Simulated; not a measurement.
# 1-butyl-3-methylimidazolium nonaflate (C12H15F9N2O3S): a spread of methods and bases

Aim: run 1-butyl-3-methylimidazolium nonaflate (C12H15F9N2O3S) under a spread of inputs, and see what each costs and gives.

Method: the settings change from run to run; program: unnamed code, Gaussian basis.

**1. The molecule**

The geometry comes from an earlier relaxation with PBE-D4/def2-SVP; it is a stationary point, not always the lowest conformer.

SMILES `CCCCn1cc[n+](C)c1.O=S(=O)([O-])C(F)(F)C(F)(F)C(F)(F)C(F)(F)F`, 42 atoms, charge 0, spin multiplicity 1.

Atoms are counted from 1 here; the program's logs count them from 0.

Bond lengths: C1–C2 1.529 Å, C1–H11 1.110 Å, C1–H12 1.108 Å, C1–H13 1.110 Å, C2–C3 1.532 Å, C2–H14 1.113 Å, C2–H15 1.113 Å, C3–C4 1.528 Å, C3–H16 1.113 Å, C3–H17 1.111 Å, C4–N5 1.472 Å, C4–H18 1.112 Å, C4–H19 1.107 Å, N5–C6 1.379 Å, N5–C10 1.345 Å, C6–C7 1.376 Å, C6–H20 1.093 Å, C7–N8 1.382 Å and more. Angles: C2–C1–H11 111.3°, C2–C1–H12 111.7°, C2–C1–H13 111.3°, H11–C1–H12 107.6°, H11–C1–H13 107.2°, H12–C1–H13 107.6°, C1–C2–C3 113.2°, C1–C2–H14 109.7°, C1–C2–H15 109.5°, C3–C2–H14 109.0°, C3–C2–H15 109.5°, H14–C2–H15 105.7°, C2–C3–C4 114.9°, C2–C3–H16 110.2°, C2–C3–H17 109.9°, C4–C3–H16 109.2°, C4–C3–H17 106.9°, H16–C3–H17 105.4° and more.

**2. LC-wPBE/def2-TZVPP**

Set apart from the defaults: density fitting with def2-universal-jkfit.

Input file in.yaml:

```yaml
crystal:
  periodic: [false, false, false]
  atoms:
    - {symbol: C, position_ang: [-5.204164, -2.276193, 0.463329]}
    - {symbol: C, position_ang: [-4.171851, -1.338011, 1.089842]}
    - {symbol: C, position_ang: [-3.199986, -0.741395, 0.067203]}
    - {symbol: C, position_ang: [-2.174298, 0.230541, 0.647404]}
    - {symbol: N, position_ang: [-1.265640, -0.402572, 1.617011]}
    - {symbol: C, position_ang: [-1.264477, -0.231351, 2.985281]}
    - {symbol: C, position_ang: [-0.140410, -0.858054, 3.471138]}
    - {symbol: N, position_ang: [0.519640, -1.403351, 2.386379]}
    - {symbol: C, position_ang: [1.855257, -1.998446, 2.385240]}
    - {symbol: C, position_ang: [-0.170553, -1.102432, 1.270933]}
    - {symbol: H, position_ang: [-5.820851, -1.748981, -0.294134]}
    - {symbol: H, position_ang: [-5.893543, -2.692751, 1.224769]}
    - {symbol: H, position_ang: [-4.714269, -3.130932, -0.048143]}
    - {symbol: H, position_ang: [-4.691086, -0.509614, 1.622787]}
    - {symbol: H, position_ang: [-3.598326, -1.885899, 1.870853]}
    - {symbol: H, position_ang: [-2.667413, -1.553918, -0.475279]}
    - {symbol: H, position_ang: [-3.764775, -0.186968, -0.713101]}
    - {symbol: H, position_ang: [-1.514748, 0.660664, -0.137410]}
    - {symbol: H, position_ang: [-2.667024, 1.064458, 1.184308]}
    - {symbol: H, position_ang: [-2.047189, 0.333403, 3.498597]}
    - {symbol: H, position_ang: [0.245062, -0.949589, 4.490240]}
    - {symbol: H, position_ang: [1.819094, -3.012483, 1.942566]}
    - {symbol: H, position_ang: [2.214071, -2.065647, 3.427649]}
    - {symbol: H, position_ang: [2.508206, -1.335858, 1.774073]}
    - {symbol: H, position_ang: [0.155347, -1.284901, 0.240415]}
    - {symbol: O, position_ang: [2.527914, 0.072083, 0.237329]}
    - {symbol: S, position_ang: [1.435454, 1.071524, -0.002370]}
    - {symbol: O, position_ang: [0.423776, 0.632595, -1.031899]}
    - {symbol: O, position_ang: [0.838920, 1.671363, 1.228873]}
    - {symbol: C, position_ang: [2.309383, 2.528508, -0.829376]}
    - {symbol: F, position_ang: [1.370512, 3.380013, -1.304027]}
    - {symbol: F, position_ang: [3.034211, 3.169699, 0.120215]}
    - {symbol: C, position_ang: [3.304371, 2.186563, -1.983049]}
    - {symbol: F, position_ang: [4.375029, 1.544533, -1.468527]}
    - {symbol: F, position_ang: [3.727482, 3.383651, -2.495581]}
    - {symbol: C, position_ang: [2.745310, 1.344432, -3.172679]}
    - {symbol: F, position_ang: [2.654062, 0.049123, -2.799887]}
    - {symbol: F, position_ang: [1.524920, 1.805178, -3.535227]}
    - {symbol: C, position_ang: [3.649648, 1.394361, -4.449469]}
    - {symbol: F, position_ang: [3.239892, 0.441509, -5.306836]}
    - {symbol: F, position_ang: [3.556809, 2.583117, -5.062601]}
    - {symbol: F, position_ang: [4.936203, 1.162049, -4.136862]}
basis:
  gaussian: {orbitals: def2-TZVPP, fitting: {mean_field: def2-universal-jkfit}}
hamiltonian: {xc: {name: LC-wPBE}}
scf: {omitted_lower_state_checks: [starts]}
```

On the command line:

```
> dft run in.yaml --threads 2 --pin off --events-out ev --progress --plain --max-ram 32768MiB --backend cuda --devices 0, --max-vram 18GiB
```

The log of the run:

```text
Functional definition: LC-wPBE
  name "LC-wPBE"
  cite "Vydrov & Scuseria, J. Chem. Phys. 125, 234109 (2006) doi:10.1063/1.2409292"
  cite "Heyd & Scuseria, J. Chem. Phys. 120, 7274 (2004) doi:10.1063/1.1668634"
  cite "Ernzerhof & Perdew, J. Chem. Phys. 109, 3313 (1998) doi:10.1063/1.476928"
  cite "Perdew, Burke & Ernzerhof, Phys. Rev. Lett. 77, 3865 (1996) doi:10.1103/PhysRevLett.77.3865"
  parent pbe
  parameter omega = 0.4/bohr
  exchange = pbe_x_sr(omega) + exact_x_lr(omega)
  correlation = pbe_c
these checks for a lower state are left out or cut short: starts
2376 factors; integrals over basis functions are off by at most 1.6e0 eV
2376 factors; integrals over basis functions are off by at most 2.0e-5 eV
mean field evaluation 1: about -57061.5661 eV, gradient 1.2e2 eV
mean field evaluation 2: about -57053.8460 eV, gradient 1.5e2 eV
mean field evaluation 4: about -57085.9034 eV, gradient 5.6e0 eV
mean field evaluation 8: about -57085.9700 eV, gradient 6.3e-1 eV
mean field evaluation 16: about -57085.9708 eV, gradient 7.6e-4 eV
mean field -57085.97077208 eV, -2097.8707316131 hartree, gradient 2.2e-5 eV, S^2 0.000000; 0 other end points of the search recorded, 0 dependent functions left out
reference -57085.97077209 eV, -2097.8707316136 hartree; 111, 111 occupied and 947, 947 virtual orbitals, 2376 factors
Total energy: -57085.97077209 eV, -2097.8707316136 hartree
Checks for a lower state left out: starts
```

Run time: 18 s. Hardware: 1 × H100 (card shared with other runs) with 2 threads of AMD EPYC 7R13, shared host; peak host memory 1.3 GiB.

**3. r2SCAN/cc-pVTZ**

This run has coordinates scaled by 1.05, density fitting with def2-universal-jkfit, a point charge of 0.50 e beside it.

Input file in.yaml:

```yaml
crystal:
  periodic: [false, false, false]
  atoms:
    - {symbol: C, position_ang: [-5.464372, -2.390002, 0.486495]}
    - {symbol: C, position_ang: [-4.380443, -1.404911, 1.144334]}
    - {symbol: C, position_ang: [-3.359985, -0.778465, 0.070563]}
    - {symbol: C, position_ang: [-2.283012, 0.242068, 0.679775]}
    - {symbol: N, position_ang: [-1.328922, -0.422701, 1.697861]}
    - {symbol: C, position_ang: [-1.327701, -0.242918, 3.134545]}
    - {symbol: C, position_ang: [-0.147430, -0.900957, 3.644695]}
    - {symbol: N, position_ang: [0.545622, -1.473519, 2.505698]}
    - {symbol: C, position_ang: [1.948020, -2.098368, 2.504502]}
    - {symbol: C, position_ang: [-0.179080, -1.157554, 1.334479]}
    - {symbol: H, position_ang: [-6.111894, -1.836430, -0.308840]}
    - {symbol: H, position_ang: [-6.188220, -2.827388, 1.286008]}
    - {symbol: H, position_ang: [-4.949983, -3.287479, -0.050550]}
    - {symbol: H, position_ang: [-4.925640, -0.535095, 1.703926]}
    - {symbol: H, position_ang: [-3.778243, -1.980194, 1.964396]}
    - {symbol: H, position_ang: [-2.800784, -1.631614, -0.499042]}
    - {symbol: H, position_ang: [-3.953014, -0.196316, -0.748756]}
    - {symbol: H, position_ang: [-1.590486, 0.693697, -0.144280]}
    - {symbol: H, position_ang: [-2.800375, 1.117681, 1.243523]}
    - {symbol: H, position_ang: [-2.149548, 0.350073, 3.673527]}
    - {symbol: H, position_ang: [0.257315, -0.997069, 4.714752]}
    - {symbol: H, position_ang: [1.910049, -3.163107, 2.039694]}
    - {symbol: H, position_ang: [2.324775, -2.168929, 3.599032]}
    - {symbol: H, position_ang: [2.633616, -1.402651, 1.862777]}
    - {symbol: H, position_ang: [0.163115, -1.349146, 0.252436]}
    - {symbol: O, position_ang: [2.654310, 0.075687, 0.249196]}
    - {symbol: S, position_ang: [1.507227, 1.125101, -0.002488]}
    - {symbol: O, position_ang: [0.444964, 0.664224, -1.083494]}
    - {symbol: O, position_ang: [0.880866, 1.754931, 1.290316]}
    - {symbol: C, position_ang: [2.424852, 2.654934, -0.870845]}
    - {symbol: F, position_ang: [1.439038, 3.549014, -1.369228]}
    - {symbol: F, position_ang: [3.185921, 3.328184, 0.126226]}
    - {symbol: C, position_ang: [3.469590, 2.295891, -2.082201]}
    - {symbol: F, position_ang: [4.593781, 1.621760, -1.541953]}
    - {symbol: F, position_ang: [3.913856, 3.552834, -2.620360]}
    - {symbol: C, position_ang: [2.882576, 1.411654, -3.331313]}
    - {symbol: F, position_ang: [2.786765, 0.051579, -2.939881]}
    - {symbol: F, position_ang: [1.601165, 1.895436, -3.711989]}
    - {symbol: C, position_ang: [3.832130, 1.464079, -4.671943]}
    - {symbol: F, position_ang: [3.401886, 0.463584, -5.572178]}
    - {symbol: F, position_ang: [3.734650, 2.712273, -5.315731]}
    - {symbol: F, position_ang: [5.183013, 1.220151, -4.343705]}
basis:
  gaussian: {orbitals: cc-pVTZ, fitting: {mean_field: def2-universal-jkfit}, point_charges: [{charge: 0.50, position_ang: [7.798, -0.856, 0.242]}]}
hamiltonian: {xc: {name: r2SCAN}}
scf: {omitted_lower_state_checks: [starts]}
```

Same command.

The log of the run:

```text
Functional definition: r2SCAN
  name "r2SCAN"
  cite "Furness, Kaplan, Ning, Perdew & Sun, J. Phys. Chem. Lett. 11, 8208 (2020) doi:10.1021/acs.jpclett.0c02405"
  cite "Furness, Kaplan, Ning, Perdew & Sun, J. Phys. Chem. Lett. 11, 9248 (2020) doi:10.1021/acs.jpclett.0c03077"
  parent r2scan
  parameter k0 = 0.174
  parameter k1 = 0.065
  parameter a1 = 4.9479
  exchange = r2scan_x(k0 = k0, k1 = k1, a1 = a1)
  correlation = r2scan_c
these checks for a lower state are left out or cut short: starts
2376 factors; integrals over basis functions are off by at most 1.0e0 eV
mean field evaluation 1: about -57056.7585 eV, gradient 1.3e2 eV
mean field evaluation 2: about -56870.1128 eV, gradient 3.1e2 eV
mean field evaluation 4: about -57086.7419 eV, gradient 2.1e1 eV
mean field evaluation 8: about -57087.5826 eV, gradient 1.1e0 eV
mean field evaluation 16: about -57087.6062 eV, gradient 3.1e-3 eV
mean field -57087.60623981 eV, -2097.9308339436 hartree, gradient 8.2e-6 eV, S^2 0.000000; 0 other end points of the search recorded, 0 dependent functions left out
reference -57087.60625999 eV, -2097.9308346852 hartree; 111, 111 occupied and 913, 913 virtual orbitals, 2376 factors
Total energy: -57087.60625999 eV, -2097.9308346852 hartree
Checks for a lower state left out: starts
```

Run time: 16 s. Hardware: 1 × H100 (card shared with other runs) with 2 threads of AMD EPYC 7R13, shared host; peak host memory 1.3 GiB.

**4. wB97M-V/cc-pVTZ**

Set apart from the defaults: charge -1, multiplicity 2, density fitting with def2-universal-jkfit.

Input file in.yaml:

```yaml
crystal:
  periodic: [false, false, false]
  atoms:
    - {symbol: C, position_ang: [-5.204164, -2.276193, 0.463329]}
    - {symbol: C, position_ang: [-4.171851, -1.338011, 1.089842]}
    - {symbol: C, position_ang: [-3.199986, -0.741395, 0.067203]}
    - {symbol: C, position_ang: [-2.174298, 0.230541, 0.647404]}
    - {symbol: N, position_ang: [-1.265640, -0.402572, 1.617011]}
    - {symbol: C, position_ang: [-1.264477, -0.231351, 2.985281]}
    - {symbol: C, position_ang: [-0.140410, -0.858054, 3.471138]}
    - {symbol: N, position_ang: [0.519640, -1.403351, 2.386379]}
    - {symbol: C, position_ang: [1.855257, -1.998446, 2.385240]}
    - {symbol: C, position_ang: [-0.170553, -1.102432, 1.270933]}
    - {symbol: H, position_ang: [-5.820851, -1.748981, -0.294134]}
    - {symbol: H, position_ang: [-5.893543, -2.692751, 1.224769]}
    - {symbol: H, position_ang: [-4.714269, -3.130932, -0.048143]}
    - {symbol: H, position_ang: [-4.691086, -0.509614, 1.622787]}
    - {symbol: H, position_ang: [-3.598326, -1.885899, 1.870853]}
    - {symbol: H, position_ang: [-2.667413, -1.553918, -0.475279]}
    - {symbol: H, position_ang: [-3.764775, -0.186968, -0.713101]}
    - {symbol: H, position_ang: [-1.514748, 0.660664, -0.137410]}
    - {symbol: H, position_ang: [-2.667024, 1.064458, 1.184308]}
    - {symbol: H, position_ang: [-2.047189, 0.333403, 3.498597]}
    - {symbol: H, position_ang: [0.245062, -0.949589, 4.490240]}
    - {symbol: H, position_ang: [1.819094, -3.012483, 1.942566]}
    - {symbol: H, position_ang: [2.214071, -2.065647, 3.427649]}
    - {symbol: H, position_ang: [2.508206, -1.335858, 1.774073]}
    - {symbol: H, position_ang: [0.155347, -1.284901, 0.240415]}
    - {symbol: O, position_ang: [2.527914, 0.072083, 0.237329]}
    - {symbol: S, position_ang: [1.435454, 1.071524, -0.002370]}
    - {symbol: O, position_ang: [0.423776, 0.632595, -1.031899]}
    - {symbol: O, position_ang: [0.838920, 1.671363, 1.228873]}
    - {symbol: C, position_ang: [2.309383, 2.528508, -0.829376]}
    - {symbol: F, position_ang: [1.370512, 3.380013, -1.304027]}
    - {symbol: F, position_ang: [3.034211, 3.169699, 0.120215]}
    - {symbol: C, position_ang: [3.304371, 2.186563, -1.983049]}
    - {symbol: F, position_ang: [4.375029, 1.544533, -1.468527]}
    - {symbol: F, position_ang: [3.727482, 3.383651, -2.495581]}
    - {symbol: C, position_ang: [2.745310, 1.344432, -3.172679]}
    - {symbol: F, position_ang: [2.654062, 0.049123, -2.799887]}
    - {symbol: F, position_ang: [1.524920, 1.805178, -3.535227]}
    - {symbol: C, position_ang: [3.649648, 1.394361, -4.449469]}
    - {symbol: F, position_ang: [3.239892, 0.441509, -5.306836]}
    - {symbol: F, position_ang: [3.556809, 2.583117, -5.062601]}
    - {symbol: F, position_ang: [4.936203, 1.162049, -4.136862]}
basis:
  gaussian: {orbitals: cc-pVTZ, fitting: {mean_field: def2-universal-jkfit}}
total_charge: -1
magnetization: {spin_polarized: true, initial_magnetization: 1}
hamiltonian: {xc: {name: wB97M-V}}
scf: {omitted_lower_state_checks: [starts]}
output: {forces: true}
```

Launched as before.

The log of the run:

```text
Functional definition: wB97M-V
  name "wB97M-V"
  cite "Mardirossian & Head-Gordon, J. Chem. Phys. 144, 214110 (2016) doi:10.1063/1.4952647"
  cite "Becke, J. Chem. Phys. 107, 8554 (1997) doi:10.1063/1.475007"
  cite "Vydrov & Van Voorhis, J. Chem. Phys. 133, 244103 (2010) doi:10.1063/1.3521275"
  # Of w^i u^j: cxij and so on, Table III.
  parameter omega = 0.3/bohr
  parameter cx = 0.15
  parameter cx01 = 1.007
  parameter cx10 = 0.259
  parameter css00 = 0.443
  parameter css04 = -1.437
  parameter css10 = -4.535
  parameter css20 = -3.390
  parameter css43 = 4.278
  parameter cos00 = 1.000
  parameter cos10 = 1.358
  parameter cos20 = 2.924
  parameter cos21 = -8.812
  parameter cos60 = -1.390
  parameter cos61 = 9.142
  parameter b = 6.0
  parameter c = 0.01
  gx(w, u) = 1 - cx + cx01*u + cx10*w
  gss(w, u) = css00 + css04*u^4 + css10*w + css20*w^2 + css43*w^4*u^3
  gos(w, u) = cos00 + cos10*w + (cos20 + cos21*u)*w^2 + (cos60 + cos61*u)*w^6
  exchange = spin_sum(e_x_unif_sr(omega)*gx(b97_w, b97_u_x)) + cx*exact_x_sr(omega) + exact_x_lr(omega)
  correlation = spin_sum(e_c_pw_mod_same_spin*gss(b97_w, b97_u_same))
      + integral(e_c_pw_mod_opposite_spin*gos(b97_w_opposite, b97_u_opposite)) + vv10(b, c)
these checks for a lower state are left out or cut short: starts
2376 factors; integrals over basis functions are off by at most 9.3e-1 eV
2376 factors; integrals over basis functions are off by at most 7.3e-7 eV
mean field evaluation 1: about -57075.6727 eV, gradient 8.2e1 eV
mean field evaluation 2: about -57051.4413 eV, gradient 1.2e2 eV
mean field evaluation 4: about -57099.2325 eV, gradient 4.9e0 eV
mean field evaluation 8: about -57099.3979 eV, gradient 4.0e-1 eV
mean field evaluation 16: about -57099.3992 eV, gradient 3.0e-3 eV
mean field evaluation 32: about -57099.3992 eV, gradient 2.5e-5 eV
mean field -57099.39923012 eV, -2098.3642183439 hartree, gradient 2.5e-5 eV, S^2 0.755718; 0 other end points of the search recorded, 0 dependent functions left out
the calculation of the forces begins
reference -57099.39931272 eV, -2098.3642213794 hartree; 112, 111 occupied and 912, 913 virtual orbitals, 2376 factors
Total energy: -57099.39931272 eV, -2098.3642213794 hartree
Atom 0 at    -5.204164    -2.276193     0.463329 Å, force    -0.300418    -0.249276    -0.212532 eV/Å
Atom 1 at    -4.171851    -1.338011     1.089842 Å, force     0.205522     0.112533     0.527532 eV/Å
Atom 2 at    -3.199986    -0.741395     0.067203 Å, force    -0.065031    -0.089767    -0.645125 eV/Å
Atom 3 at    -2.174298     0.230541     0.647404 Å, force     1.018602     0.138297     0.729646 eV/Å
Atom 4 at    -1.265640    -0.402572     1.617011 Å, force    -2.868681     1.779347     0.053318 eV/Å
Atom 5 at    -1.264477    -0.231351     2.985281 Å, force     0.636916    -0.299874     0.969075 eV/Å
Atom 6 at    -0.140410    -0.858054     3.471138 Å, force    -0.931983     0.619932     0.164297 eV/Å
Atom 7 at     0.519640    -1.403351     2.386379 Å, force     2.110204    -0.900535     2.354428 eV/Å
Atom 8 at     1.855257    -1.998446     2.385240 Å, force    -0.449076     0.756283    -0.090717 eV/Å
Atom 9 at    -0.170553    -1.102432     1.270933 Å, force     0.760288    -1.982380    -3.900218 eV/Å
Atom 10 at    -5.820851    -1.748981    -0.294134 Å, force     0.324373    -0.255908     0.379873 eV/Å
Atom 11 at    -5.893543    -2.692751     1.224769 Å, force     0.346245     0.205797    -0.378406 eV/Å
Atom 12 at    -4.714269    -3.130932    -0.048143 Å, force    -0.221615     0.473659     0.282841 eV/Å
Atom 13 at    -4.691086    -0.509614     1.622787 Å, force     0.240101    -0.412539    -0.291435 eV/Å
Atom 14 at    -3.598326    -1.885899     1.870853 Å, force    -0.257496     0.331932    -0.487147 eV/Å
Atom 15 at    -2.667413    -1.553918    -0.475279 Å, force    -0.230192     0.386985     0.406390 eV/Å
Atom 16 at    -3.764775    -0.186968    -0.713101 Å, force     0.142413    -0.276882     0.353032 eV/Å
Atom 17 at    -1.514748     0.660664    -0.137410 Å, force    -0.637667    -0.224712     0.345039 eV/Å
Atom 18 at    -2.667024     1.064458     1.184308 Å, force     0.093719    -0.351140    -0.300901 eV/Å
Atom 19 at    -2.047189     0.333403     3.498597 Å, force     0.482301    -0.341656    -0.257737 eV/Å
Atom 20 at     0.245062    -0.949589     4.490240 Å, force    -0.271403     0.075190    -0.594128 eV/Å
Atom 21 at     1.819094    -3.012483     1.942566 Å, force     0.017809     0.290054     0.104880 eV/Å
Atom 22 at     2.214071    -2.065647     3.427649 Å, force    -0.149113     0.035897    -0.511871 eV/Å
Atom 23 at     2.508206    -1.335858     1.774073 Å, force    -0.191380    -0.675081     0.491505 eV/Å
Atom 24 at     0.155347    -1.284901     0.240415 Å, force    -0.185705     0.242583     1.013511 eV/Å
Atom 25 at     2.527914     0.072083     0.237329 Å, force    -1.106414     1.781068    -0.621077 eV/Å
Atom 26 at     1.435454     1.071524    -0.002370 Å, force    -1.236617    -1.614732     0.884630 eV/Å
Atom 27 at     0.423776     0.632595    -1.031899 Å, force     1.814722     1.154588     0.953742 eV/Å
Atom 28 at     0.838920     1.671363     1.228873 Å, force     1.124494    -0.349081    -1.926643 eV/Å
Atom 29 at     2.309383     2.528508    -0.829376 Å, force    -0.268702    -0.520220     0.230381 eV/Å
Atom 30 at     1.370512     3.380013    -1.304027 Å, force     0.350910    -0.063499     0.071287 eV/Å
Atom 31 at     3.034211     3.169699     0.120215 Å, force    -0.088698    -0.020261    -0.372791 eV/Å
Atom 32 at     3.304371     2.186563    -1.983049 Å, force    -0.084072     0.044896     0.224291 eV/Å
Atom 33 at     4.375029     1.544533    -1.468527 Å, force    -0.307075     0.298566    -0.282232 eV/Å
Atom 34 at     3.727482     3.383651    -2.495581 Å, force     0.024456    -0.312224     0.034899 eV/Å
Atom 35 at     2.745310     1.344432    -3.172679 Å, force    -0.195069    -0.240595     0.209680 eV/Å
Atom 36 at     2.654062     0.049123    -2.799887 Å, force     0.101576     0.648920    -0.297862 eV/Å
Atom 37 at     1.524920     1.805178    -3.535227 Å, force     0.536920    -0.184010     0.037805 eV/Å
Atom 38 at     3.649648     1.394361    -4.449469 Å, force    -0.114425    -0.079405     0.199523 eV/Å
Atom 39 at     3.239892     0.441509    -5.306836 Å, force     0.233054     0.431595     0.256755 eV/Å
Atom 40 at     3.556809     2.583117    -5.062601 Å, force     0.105362    -0.476905     0.131908 eV/Å
Atom 41 at     4.936203     1.162049    -4.136862 Å, force    -0.509154     0.112564    -0.239448 eV/Å
Dipole moment:     0.120927     0.142643    -0.765751 e Å
Checks for a lower state left out: starts
```

Run time: 46 s. Hardware: 1 × H100 (card shared with other runs) with 2 threads of AMD EPYC 7R13, shared host; peak host memory 2.4 GiB.

Largest force 4.441 eV/Å, ⟨S²⟩ 0.756.

(Part 1 of 2 ends here.)
